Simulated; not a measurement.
# CoGe: element swaps in one structure, part 3 of 3

Aim: put other elements on the sites of CoGe (Ge → C), relax each crystal within the symmetry of the start, and see how size, gap and stability follow.

DFT PBEsol, scalar-relativistic, plane waves, PAW.

**5. Full relaxation (CoC)**

input.yaml reads:

```yaml
crystal:
  lattice:
    - [5.0806431316, -1.3542506055, 0.1586398271]
    - [5.0806431316, 1.3542506055, 0.1586398271]
    - [-0.5698554555, 0.0, 4.6786457762]
  atoms:
    - { symbol: Co, position: [0.0, 0.0, 0.0] }
    - { symbol: Co, position: [0.0, 0.0, 0.5] }
    - { symbol: Co, position: [0.7930193102, 0.7930193102, 0.7220976678] }
    - { symbol: Co, position: [0.2069806898, 0.2069806898, 0.2779023322] }
    - { symbol: C, position: [0.8282155072, 0.8282155072, 0.1682958472] }
    - { symbol: C, position: [0.1717844928, 0.1717844928, 0.8317041528] }
    - { symbol: C, position: [0.5732588607, 0.5732588607, 0.2701816345] }
    - { symbol: C, position: [0.4267411393, 0.4267411393, 0.7298183655] }
basis:
  ecutwfc: 420
kpoints:
  mp_grid: { grid: [14, 14, 8] }
hamiltonian:
  xc: pbesol
scf:
  occupations: { method: gaussian, width: 0.1 }
output:
  forces: true
  stress: true
  eigenvalues: true
relax:
  adjacent_minimum: "off"
  f_tol: 0.01
  max_steps: 60
  cell: { stress_tol: 0.1 }
```

Command:

```sh
$ dft run input.yaml --threads 2 --pin off --max-ram 5120MiB --backend cpu --events-out ev --progress --plain --runs-dir out
```

The log of the run:

```text
Warning: RAYON_NUM_THREADS=2 ignored (pool sized by the plan → 2); use --threads N
Engine: dft, x86_64-unknown-linux-gnu
Pseudopotentials: kind: paw
Pseudopotential: Co, paw, valence charge 17, recommended cutoff 420 eV (normal), Co.paw
Pseudopotential: C, paw, valence charge 4, recommended cutoff 420 eV (normal), C.paw
Functional definition: PBEsol
  exchange = pbesol_x
  correlation = pbesol_c
Crystal: 8 atoms, lattice volume = 64.627 Å³
Basis set: ecut = 420 eV, 1261 PW (Γ), exchange–correlation on 72×72×64 points (8 copies of the dense FFT grid, shifted against one another)
Bands: 51, of which v1, the nominal top of the filled ones, is band 42 counted from 1 (41 counted from 0)
Symmetry: 4 space group operations
Space group: C2/m (ITA 12), of the structure as read, at distance tolerance 4.0e-5 Å
k-points: 429 of 1568
Non-local potential: Co, projectors of the file, l = 0: 3, l = 1: 2, l = 2: 3, l = 3: 1
Non-local potential: C, projectors of the file, l = 0: 2, l = 1: 2, l = 2: 1
PAW form: soft (Blöchl's): semilocal exchange-correlation on the pseudo side does not see the compensation charge
PAW frozen core: Co, regenerated for the run's functional, and the local potential with it (the file was generated under x = pbe(κ = 0.804, μ = 0.2195149727645171), c = pbe(β = 0.06672455060314922))
PAW frozen core: C, regenerated for the run's functional, and the local potential with it (the file was generated under x = pbe(κ = 0.804, μ = 0.2195149727645171), c = pbe(β = 0.06672455060314922))
PAW one-centre angular grid: Co, 590 points (default); XC on 64 Gauss nodes
PAW one-centre angular grid: C, 110 points (default); XC on 64 Gauss nodes
Initial density: superposition of atomic densities (neutral atoms: chi_scale 0, normalization atom), corrected by the library's trained network
Initial wavefunctions: pseudopotential atomic-orbital guess
Functional: x = pbesol(κ = 0.804, μ = 0.12345679012345678), c = pbesol(β = 0.046)
SCF iter   1: F=—  HF=-21353.424704 eV  |F-HF|=—  |Δ(HF+E_count)|=         —  Δρ=2.19e-2  dr2=1.65e-1  ethr=1.77e-3  ⟨swp⟩=6.1  Hψ=79057  notcnv=0  defer=14
preconditioner: auto → Kerker (q_TF=auto, 2.850 Å⁻¹)  [metal: Δε(μ)=0.002 eV  Ē_g=6.942 eV  σ=0.100 eV  W_gap=0.01  n_scr=28 (ndim 8)  ℏωp=33.3 eV  f_vac=0.000  D(μ)=3.70/eV (n_scr^D=40)]
SCF iter   2: F=—  HF=-21353.388684 eV  |F-HF|=—  |Δ(HF+E_count)|=   3.60e-2  Δρ=8.35e-3  dr2=3.34e-2  ethr=1.96e-4  ⟨swp⟩=2.6  Hψ=37995  notcnv=0  defer=997
SCF iter   3: F=—  HF=-21353.380460 eV  |F-HF|=—  |Δ(HF+E_count)|=   8.22e-3  Δρ=2.73e-3  dr2=4.93e-3  ethr=3.98e-5  ⟨swp⟩=2.6  Hψ=31227  notcnv=0  defer=997
SCF iter   4: F=—  HF=-21353.379358 eV  |F-HF|=—  |Δ(HF+E_count)|=   1.10e-3  Δρ=7.17e-4  dr2=3.33e-4  ethr=5.87e-6  ⟨swp⟩=2.0  Hψ=30436  notcnv=0  defer=997
SCF iter   5: F=—  HF=-21353.379331 eV  |F-HF|=—  |Δ(HF+E_count)|=   2.63e-5  Δρ=2.75e-4  dr2=3.52e-5  ethr=3.97e-7  ⟨swp⟩=2.1  Hψ=30814  notcnv=0  defer=997
SCF iter   6: F=—  HF=-21353.379215 eV  |F-HF|=—  |Δ(HF+E_count)|=   1.17e-4  Δρ=1.43e-4  dr2=1.28e-5  ethr=4.19e-8  ⟨swp⟩=2.0  Hψ=30627  notcnv=0  defer=997
SCF iter   7: F=—  HF=-21353.379215 eV  |F-HF|=—  |Δ(HF+E_count)|=   1.56e-7  Δρ=6.56e-5  dr2=2.89e-6  ethr=1.52e-8  ⟨swp⟩=1.0  Hψ=20882  notcnv=0  defer=997
SCF iter   8: F=—  HF=-21353.379214 eV  |F-HF|=—  |Δ(HF+E_count)|=   3.30e-7  Δρ=2.29e-5  dr2=2.85e-7  ethr=3.44e-9  ⟨swp⟩=2.3  Hψ=28311  notcnv=0  defer=997
SCF iter   9: F=-21353.379214 eV  HF=-21353.379214 eV  |F-HF|=1.55e-8  |Δ(HF+E_count)|=   3.96e-8  Δρ=6.08e-6  dr2=2.50e-8  ethr=1.19e-10  ⟨swp⟩=8.4  Hψ=87786  notcnv=0
SCF 1 converged in 9 iterations: F = -21353.379214 eV  dr2 = 2.50e-8
relax step   1: F+E_penalty+E_count = -21353.37921422 eV  Δ(F+E_penalty+E_count) = +0.000e0 eV  max|allowed force component| = 4.475e-2 eV/Å  Δτ_max = 0.0000 Å  P = +0.193 GPa  Ω = 64.627 Å³  (9 SCF iters, dr2 threshold 1.00e-7 eV, accepted)
Crystal: 8 atoms, lattice volume = 64.655 Å³
Initial density: handed on by an earlier stage of this run
Initial wavefunctions: those handed on with the density
iter 1 solved again at ethr=8.20e-8 eV; its pass at ethr=3.10e-3 eV (dr2=6.89e-5 eV) is discarded
SCF iter   1: F=—  HF=-21353.379714 eV  |F-HF|=—  |Δ(HF+E_count)|=         —  Δρ=3.90e-4  dr2=6.63e-5  ethr=8.20e-8  ⟨swp⟩=2.2  Hψ=91503  notcnv=0
preconditioner: auto → Kerker (q_TF=auto, 2.850 Å⁻¹)  [metal: Δε(μ)=0.004 eV  Ē_g=6.904 eV  σ=0.100 eV  W_gap=0.02  n_scr=28 (ndim 8)  ℏωp=33.3 eV  f_vac=0.000  D(μ)=3.99/eV (n_scr^D=44)]
SCF iter   2: F=—  HF=-21353.379594 eV  |F-HF|=—  |Δ(HF+E_count)|=   1.20e-4  Δρ=1.85e-4  dr2=2.12e-5  ethr=7.89e-8  ⟨swp⟩=1.0  Hψ=21880  notcnv=0
SCF iter   3: F=—  HF=-21353.379589 eV  |F-HF|=—  |Δ(HF+E_count)|=   5.35e-6  Δρ=4.09e-5  dr2=2.07e-6  ethr=2.53e-8  ⟨swp⟩=2.3  Hψ=32550  notcnv=0
iter 4 did not close the SCF: its close was put off for the readings that it lacked (scf_convergence_deferred on its scf_iter line)
SCF iter   4: F=-21353.379588 eV  HF=-21353.379588 eV  |F-HF|=2.25e-7  |Δ(HF+E_count)|=   5.77e-7  Δρ=1.89e-5  dr2=2.56e-7  ethr=2.47e-9  ⟨swp⟩=2.0  Hψ=30836  notcnv=0
iter 5 did not close the SCF: its close was put off for the readings that it lacked (scf_convergence_deferred on its scf_iter line)
SCF iter   5: F=-21353.379588 eV  HF=-21353.379588 eV  |F-HF|=1.24e-8  |Δ(HF+E_count)|=   2.73e-8  Δρ=6.43e-6  dr2=1.67e-8  ethr=3.05e-10  ⟨swp⟩=2.5  Hψ=32063  notcnv=0
SCF iter   6: F=-21353.379588 eV  HF=-21353.379588 eV  |F-HF|=2.26e-9  |Δ(HF+E_count)|=   3.00e-9  Δρ=2.44e-6  dr2=2.83e-9  ethr=1.99e-11  ⟨swp⟩=2.0  Hψ=63263  notcnv=0
SCF 2 converged in 6 iterations: F = -21353.379588 eV  dr2 = 2.83e-9
relax step   2: F+E_penalty+E_count = -21353.37958801 eV  Δ(F+E_penalty+E_count) = -3.738e-4 eV  max|allowed force component| = 2.881e-2 eV/Å  Δτ_max = 0.0016 Å  P = +0.079 GPa  Ω = 64.655 Å³  energy of the carried Pulay correction = -8.153e-5 eV  (6 SCF iters, dr2 threshold 8.00e-7 eV, accepted)
Crystal: 8 atoms, lattice volume = 64.666 Å³
iter 1 solved again at ethr=2.85e-7 eV; its pass at ethr=3.10e-3 eV (dr2=2.40e-4 eV) is discarded
SCF iter   1: F=—  HF=-21353.380015 eV  |F-HF|=—  |Δ(HF+E_count)|=         —  Δρ=6.50e-4  dr2=2.32e-4  ethr=2.85e-7  ⟨swp⟩=2.0  Hψ=91162  notcnv=0
preconditioner: auto → Kerker (q_TF=auto, 2.850 Å⁻¹)  [metal: Δε(μ)=0.002 eV  Ē_g=6.903 eV  σ=0.100 eV  W_gap=0.01  n_scr=28 (ndim 8)  ℏωp=33.3 eV  f_vac=0.000  D(μ)=3.91/eV (n_scr^D=40)]
SCF iter   2: F=—  HF=-21353.379878 eV  |F-HF|=—  |Δ(HF+E_count)|=   1.37e-4  Δρ=2.88e-4  dr2=6.32e-5  ethr=2.76e-7  ⟨swp⟩=1.0  Hψ=21879  notcnv=0
SCF iter   3: F=—  HF=-21353.379865 eV  |F-HF|=—  |Δ(HF+E_count)|=   1.34e-5  Δρ=7.48e-5  dr2=6.08e-6  ethr=7.52e-8  ⟨swp⟩=1.1  Hψ=21930  notcnv=0
iter 4 did not close the SCF: its close was put off for the readings that it lacked (scf_convergence_deferred on its scf_iter line)
SCF iter   4: F=-21353.379863 eV  HF=-21353.379863 eV  |F-HF|=3.49e-7  |Δ(HF+E_count)|=   1.44e-6  Δρ=2.70e-5  dr2=4.53e-7  ethr=7.24e-9  ⟨swp⟩=2.0  Hψ=28641  notcnv=0
iter 5 did not close the SCF: its close was put off for the readings that it lacked (scf_convergence_deferred on its scf_iter line)
SCF iter   5: F=-21353.379863 eV  HF=-21353.379863 eV  |F-HF|=4.04e-8  |Δ(HF+E_count)|=   7.28e-8  Δρ=1.06e-5  dr2=5.42e-8  ethr=5.39e-10  ⟨swp⟩=2.3  Hψ=31553  notcnv=0
SCF iter   6: F=-21353.379863 eV  HF=-21353.379863 eV  |F-HF|=1.38e-8  |Δ(HF+E_count)|=   5.70e-9  Δρ=4.81e-6  dr2=1.55e-8  ethr=6.45e-11  ⟨swp⟩=2.1  Hψ=64549  notcnv=0
SCF 3 converged in 6 iterations: F = -21353.379863 eV  dr2 = 1.55e-8
relax step   3: F+E_penalty+E_count = -21353.37986316 eV  Δ(F+E_penalty+E_count) = -2.751e-4 eV  max|allowed force component| = 1.118e-2 eV/Å  Δτ_max = 0.0026 Å  P = +0.007 GPa  Ω = 64.666 Å³  energy of the carried Pulay correction = -1.124e-4 eV  (6 SCF iters, dr2 threshold 5.22e-7 eV, accepted)
Crystal: 8 atoms, lattice volume = 64.676 Å³
iter 1 solved again at ethr=3.34e-8 eV; its pass at ethr=3.10e-3 eV (dr2=2.81e-5 eV) is discarded
SCF iter   1: F=—  HF=-21353.379968 eV  |F-HF|=—  |Δ(HF+E_count)|=         —  Δρ=2.43e-4  dr2=2.76e-5  ethr=3.34e-8  ⟨swp⟩=2.3  Hψ=91054  notcnv=0
preconditioner: auto → Kerker (q_TF=auto, 2.850 Å⁻¹)  [metal: Δε(μ)=0.002 eV  Ē_g=6.903 eV  σ=0.100 eV  W_gap=0.01  n_scr=28 (ndim 8)  ℏωp=33.3 eV  f_vac=0.000  D(μ)=3.90/eV (n_scr^D=40)]
SCF iter   2: F=—  HF=-21353.379873 eV  |F-HF|=—  |Δ(HF+E_count)|=   9.46e-5  Δρ=1.07e-4  dr2=6.40e-6  ethr=3.29e-8  ⟨swp⟩=1.0  Hψ=21879  notcnv=0
SCF iter   3: F=—  HF=-21353.379857 eV  |F-HF|=—  |Δ(HF+E_count)|=   1.58e-5  Δρ=2.65e-5  dr2=6.31e-7  ethr=7.62e-9  ⟨swp⟩=1.1  Hψ=22819  notcnv=0
SCF iter   4: F=—  HF=-21353.379857 eV  |F-HF|=—  |Δ(HF+E_count)|=   1.07e-7  Δρ=9.84e-6  dr2=5.36e-8  ethr=7.51e-10  ⟨swp⟩=2.7  Hψ=30843  notcnv=0
iter 5 did not close the SCF: its close was put off for the readings that it lacked (scf_convergence_deferred on its scf_iter line)
SCF iter   5: F=-21353.379857 eV  HF=-21353.379857 eV  |F-HF|=4.67e-9  |Δ(HF+E_count)|=   9.11e-9  Δρ=3.11e-6  dr2=5.43e-9  ethr=6.39e-11  ⟨swp⟩=2.1  Hψ=30801  notcnv=0
SCF iter   6: F=-21353.379857 eV  HF=-21353.379857 eV  |F-HF|=1.08e-9  |Δ(HF+E_count)|=   1.28e-9  Δρ=1.38e-6  dr2=1.48e-9  ethr=6.47e-12  ⟨swp⟩=3.0  Hψ=79810  notcnv=0
SCF 4 converged in 6 iterations: F = -21353.379857 eV  dr2 = 1.48e-9
relax step   4: F+E_penalty+E_count = -21353.37985711 eV  Δ(F+E_penalty+E_count) = +6.051e-6 eV  max|allowed force component| = 4.644e-3 eV/Å  Δτ_max = 0.0011 Å  P = -0.032 GPa  Ω = 64.676 Å³  energy of the carried Pulay correction = -1.432e-4 eV  (6 SCF iters, dr2 threshold 7.81e-9 eV, accepted)
Initial wavefunctions: pseudopotential atomic-orbital guess (no wavefunctions were taken with the density)
iter 1 solved again at ethr=1.07e-7 eV; its pass at ethr=3.10e-3 eV (dr2=8.97e-5 eV) is discarded
SCF iter   1: F=—  HF=-21353.380146 eV  |F-HF|=—  |Δ(HF+E_count)|=         —  Δρ=1.39e-4  dr2=2.85e-7  ethr=1.07e-7  ⟨swp⟩=4.0  Hψ=138709  notcnv=0
SCF iter   2: F=—  HF=-21353.380042 eV  |F-HF|=—  |Δ(HF+E_count)|=   1.04e-4  Δρ=7.11e-5  dr2=8.30e-8  ethr=3.40e-10  ⟨swp⟩=2.0  Hψ=35479  notcnv=0
SCF iter   3: F=—  HF=-21353.380045 eV  |F-HF|=—  |Δ(HF+E_count)|=   2.60e-6  Δρ=1.37e-6  dr2=4.68e-10  ethr=9.88e-11  ⟨swp⟩=1.0  Hψ=21880  notcnv=0
iter 4 did not close the SCF: its close was put off for the readings that it lacked (scf_convergence_deferred on its scf_iter line)
SCF iter   4: F=-21353.380045 eV  HF=-21353.380045 eV  |F-HF|=1.09e-11  |Δ(HF+E_count)|=  1.53e-10  Δρ=4.88e-7  dr2=7.76e-11  ethr=1.00e-12  ⟨swp⟩=2.0  Hψ=32436  notcnv=0
iter 5 did not close the SCF: its close was put off for the readings that it lacked (scf_convergence_deferred on its scf_iter line)
SCF iter   5: F=-21353.380045 eV  HF=-21353.380045 eV  |F-HF|=2.18e-11  |Δ(HF+E_count)|=  3.64e-11  Δρ=3.26e-7  dr2=4.28e-11  ethr=1.00e-12  ⟨swp⟩=1.0  Hψ=21879  notcnv=0
iter 6 did not close the SCF: its close was put off for the readings that it lacked (scf_convergence_deferred on its scf_iter line)
SCF iter   6: F=-21353.380045 eV  HF=-21353.380045 eV  |F-HF|=3.64e-12  |Δ(HF+E_count)|=  3.64e-12  Δρ=6.14e-8  dr2=2.93e-12  ethr=1.00e-12  ⟨swp⟩=1.0  Hψ=21879  notcnv=0
iter 7 did not close the SCF: its close was put off for the readings that it lacked (scf_convergence_deferred on its scf_iter line)
SCF iter   7: F=-21353.380045 eV  HF=-21353.380045 eV  |F-HF|=3.64e-12  |Δ(HF+E_count)|=    0.00e0  Δρ=2.38e-8  dr2=5.63e-13  ethr=1.00e-12  ⟨swp⟩=1.0  Hψ=21879  notcnv=0
SCF iter   8: F=-21353.380045 eV  HF=-21353.380045 eV  |F-HF|=0.00e0  |Δ(HF+E_count)|=  3.64e-12  Δρ=1.98e-8  dr2=1.73e-13  ethr=1.00e-12  ⟨swp⟩=1.9  Hψ=49305  notcnv=0
SCF 5 converged in 8 iterations: F = -21353.380045 eV  dr2 = 1.73e-13
relax step   5: F+E_penalty+E_count = -21353.38004471 eV  Δ(F+E_penalty+E_count) = -1.876e-4 eV  max|allowed force component| = 4.591e-3 eV/Å  Δτ_max = 0.0000 Å  P = -0.027 GPa  Ω = 64.676 Å³  stress off target by 6.93e-2 GPa  SCF on the basis re-selected at this cell (its energy is not comparable with the rows above)  (8 SCF iters)
basis re-selected at this cell: Δ(F+E_penalty+E_count) = -1.876e-4 eV, ΔP = +0.005 GPa vs the last step (what re-selecting the basis moved, of the pressure what is left beyond the Pulay correction that the steps carried, after the strain that the cell walked since its last selection, with what the two solves' SCF thresholds leave and, on support functions, any second-order correction that the steps lacked; it is no measure of the basis error at this ecutwfc). This SCF's stress stands 6.93e-2 GPa from its target on what of the cell is left free (relax.cell.stress_tol is 1.00e-1 GPa) and its largest allowed force component is 4.59e-3 eV/Å (relax.f_tol is 1.00e-2 eV/Å): within both
SCF converged after 8 iterations
Free energy (F): -21353.380045 eV
Harris-Foulkes:  -21353.380045 eV  (|F-HF|=0.00e0)
Internal energy: -21353.360550 eV  (E = F + TS)
E sigma→0 (E₀):  -21353.370297 eV
Entropy (-TS):   -0.019495 eV (-2.437 meV/atom)
Fermi energy:    17.256883 eV
--- Per-component energies (eV) ---
  E_band       = -965.394173
  E_kinetic    = 2172.517301
  E_local      = -13014.209210  (includes V_loc(G=0)·N_el)
  E_nonlocal   = 1923.661321
  E_hartree    = 5488.113987
  E_xc         = -826.113962
  E_vxc        = -1061.355867  (∫ρ·V_xc dr)
  E_paw        = -6302.954969  (= ΣΔE_a)
  E_vpaw       = -1962.236085  (= ΣTr[D̂ρ^β])
  E_aug_tail   = 0.000343  (compensation charges beyond the density's cutoff)
  E_ewald      = -10795.213440
  E_core_change = 0.838079  (= ΣΔE_core)
  E_smearing   = -0.019495  (= −TS)
  E_closure    = 0.000000  (closes the sum)
  Σ components = -21353.380045   (vs F -21353.380045, Δ=0.00e0)
--- Forces (eV/Å), atoms counted from 1 ---
  atom   1  Co     0.00000000     0.00000000     0.00000000
  atom   2  Co     0.00000000     0.00000000     0.00000000
  atom   3  Co    -0.00368126     0.00000000     0.00019316
  atom   4  Co     0.00368126    -0.00000000    -0.00019316
  atom   5  C     -0.00342609     0.00000000    -0.00459055
  atom   6  C      0.00342609    -0.00000000     0.00459055
  atom   7  C     -0.00378265    -0.00000000     0.00225839
  atom   8  C      0.00378265     0.00000000    -0.00225839
  max |Σ_I F_I| component: 4.34e-19 eV/Å
--- Stress (GPa, compression-positive) ---
       -0.013321      -0.000000      -0.011817
       -0.000000      -0.002265      -0.000000
       -0.011817      -0.000000      -0.066837
  P = ⅓ Tr σ = -0.0275 GPa (-0.275 kbar)
--- Band table (eV; the first three rows and the last of 429) ---
  k-point 0: bands = ["-78.2934", "-78.0177", "-77.9240", "-77.9133", "-42.0538", "-41.7565", "-41.6731", "-41.5349", "-41.5139", "-41.5070", "-41.3887", "-41.3840", "-41.3590", "-41.1945", "-41.1707", "-41.0720", "1.8022", "5.2942", "5.5942", "6.6860", "9.5048", "9.9579", "11.0538", "11.2963", "12.2349", "12.3202", "12.6440", "13.1230", "13.1623", "13.9555", "14.2649", "14.9227", "15.0451", "15.2213", "15.2961", "15.3727", "15.7846", "16.3185", "16.3203", "16.4549", "16.4736", "17.4811", "18.0465", "18.1248", "18.4666", "18.6381", "19.6329", "19.7945", "19.8128", "20.9415", "21.3042"]
  k-point 1: bands = ["-78.2932", "-78.0180", "-77.9240", "-77.9134", "-42.0446", "-41.7590", "-41.6791", "-41.5332", "-41.5135", "-41.5085", "-41.3885", "-41.3843", "-41.3592", "-41.1959", "-41.1686", "-41.0739", "1.8887", "5.0425", "5.6744", "6.6776", "9.6272", "9.9614", "10.9683", "11.3566", "12.1718", "12.4453", "12.6786", "13.0486", "13.1970", "13.9609", "14.2619", "14.7334", "15.0400", "15.1038", "15.2823", "15.5334", "15.7098", "16.2579", "16.3647", "16.3770", "16.5786", "17.4805", "18.0065", "18.2526", "18.6337", "18.6646", "19.3498", "19.8462", "20.2779", "20.9624", "21.2864"]
  k-point 2: bands = ["-78.2927", "-78.0185", "-77.9238", "-77.9135", "-42.0200", "-41.7684", "-41.6922", "-41.5300", "-41.5127", "-41.5114", "-41.3880", "-41.3851", "-41.3599", "-41.1993", "-41.1631", "-41.0791", "2.1421", "4.4920", "5.7855", "6.7107", "9.5605", "10.1314", "10.9335", "11.5324", "12.1896", "12.5756", "12.7835", "12.8354", "13.2755", "13.8980", "14.2412", "14.3791", "14.9998", "15.0496", "15.2959", "15.5979", "15.6916", "16.1389", "16.1985", "16.4130", "16.6918", "17.5048", "17.9426", "18.3523", "18.7426", "19.1225", "19.3634", "19.9370", "20.8351", "21.0365", "21.2917"]
  k-point 428: bands = ["-78.2920", "-78.0192", "-77.9242", "-77.9133", "-41.9754", "-41.7939", "-41.7045", "-41.5274", "-41.5164", "-41.5113", "-41.3956", "-41.3753", "-41.3634", "-41.2118", "-41.1538", "-41.0815", "3.7051", "3.7283", "4.4521", "5.7161", "10.4874", "11.3251", "11.9514", "12.1232", "12.1596", "12.2358", "12.2782", "12.7932", "12.8982", "14.1209", "14.1909", "14.2918", "14.7057", "15.0021", "15.0609", "15.4205", "15.8355", "15.8862", "15.9997", "16.0555", "16.6851", "17.4087", "18.1985", "18.4708", "19.0694", "19.4301", "19.5039", "20.2160", "20.3518", "20.4729", "22.2599"]
--- Relaxed structure (4 steps of the walk, 4 accepted, 1 SCFs on fresh bases) ---
  F+E_penalty+E_count = -21353.38004471 eV   max|allowed force component| = 4.591e-3 eV/Å   (the final SCF, on the basis selected at the relaxed cell)
  cell:  # Å, volume = 64.6761 Å³
    - [5.0734685765428, -1.3576255321730875, 0.15844851918990277]
    - [5.0734685765428, 1.3576255321730875, 0.15844851918990277]
    - [-0.5691802067026909, 0.0, 4.6771499300817325]
  atoms:
    - { symbol: Co, position: [-3.298273405757527e-21, -3.298273405757527e-21, 1.2534549154640106e-20] }
    - { symbol: Co, position: [0.0, 0.0, 0.49999999999999994] }
    - { symbol: Co, position: [0.7930642529993276, 0.7930642529993276, 0.7223417816158179] }
    - { symbol: Co, position: [0.20693574700067255, 0.20693574700067255, 0.2776582183841818] }
    - { symbol: C, position: [0.8279045811518266, 0.8279045811518266, 0.16813414076884967] }
    - { symbol: C, position: [0.17209541884817348, 0.17209541884817348, 0.8318658592311501] }
    - { symbol: C, position: [0.5728657698542073, 0.5728657698542073, 0.26953952151135946] }
    - { symbol: C, position: [0.4271342301457928, 0.4271342301457928, 0.7304604784886403] }
```

Run time: 3.2 min. Hardware: 2 threads of AMD EPYC 7R43 (Zen 3), shared host; peak memory 1.2 GiB.

Step by step:

```csv
step,energy from step 1 (eV/cell),largest force component (eV/Å),pressure (GPa),volume (Å³)
1,0.0000,0.0448,0.19,64.63
2,-0.0004,0.0288,0.08,64.66
3,-0.0006,0.0112,0.01,64.67
4,-0.0006,0.0046,-0.03,64.68
5,-0.0008,0.0046,-0.03,64.68
```

Step 1 is the start. Step 5 repeats the geometry before it on a plane-wave basis chosen anew for that cell, so its energy need not be comparable with the rows above.

Lengths and angles in the start's conventional setting:

|  | before | after | change |
| --- | --- | --- | --- |
| a (Å) | 10.166 | 10.152 | -0.1 % |
| b (Å) | 2.709 | 2.715 | +0.2 % |
| c (Å) | 4.713 | 4.712 | 0.0 % |
| volume (Å³/atom) | 8.08 | 8.08 | +0.1 % |
| shortest distance (Å) | 1.917 | 1.920 | +0.2 % |
| space group (0.01 Å) | C2/m | C2/m | same |

Forces and stress were held to the start's 4 operations: a distortion of lower symmetry was not tested.

**6. Comparison**

Lengths are those of the vectors of the cell that was run:

```
  swap  formula  volume (Å³/atom)  a (Å)  b (Å)  c (Å)  gap (eV)  space group  ΔH_f (eV/atom)
  none     CoGe             12.82  6.051  6.051  4.864     metal    C2/m (12)          -0.293
Ge → C      CoC              8.08  5.254  5.254  4.712     metal    C2/m (12)           0.671
```

Lengths are those of the computed cell. Formation energies count from the elements' standard states in the same functional (gases as molecules), at zero temperature and without zero-point motion.

**7. Summary of results**

This closing draws on all 3 parts.

| quantity | value |
| --- | --- |
| Ge → C (CoC) | 8.08 Å³/atom, gap none (metal), ΔH_f +0.67 eV/atom |

Ge → C changes the volume per atom by -37.0 %. Both are metals at this level. CoGe has the lowest formation energy in this structure (-0.29 eV/atom). CoC lies above the elements, so it would not form from them in this structure. A negative value alone does not show stability: other structures and competing compounds were not computed. Some runs ended without the moments they were started with. A spin-polarised run here lost its starting moments, which speaks against magnetism, though one start doesn't rule it out.
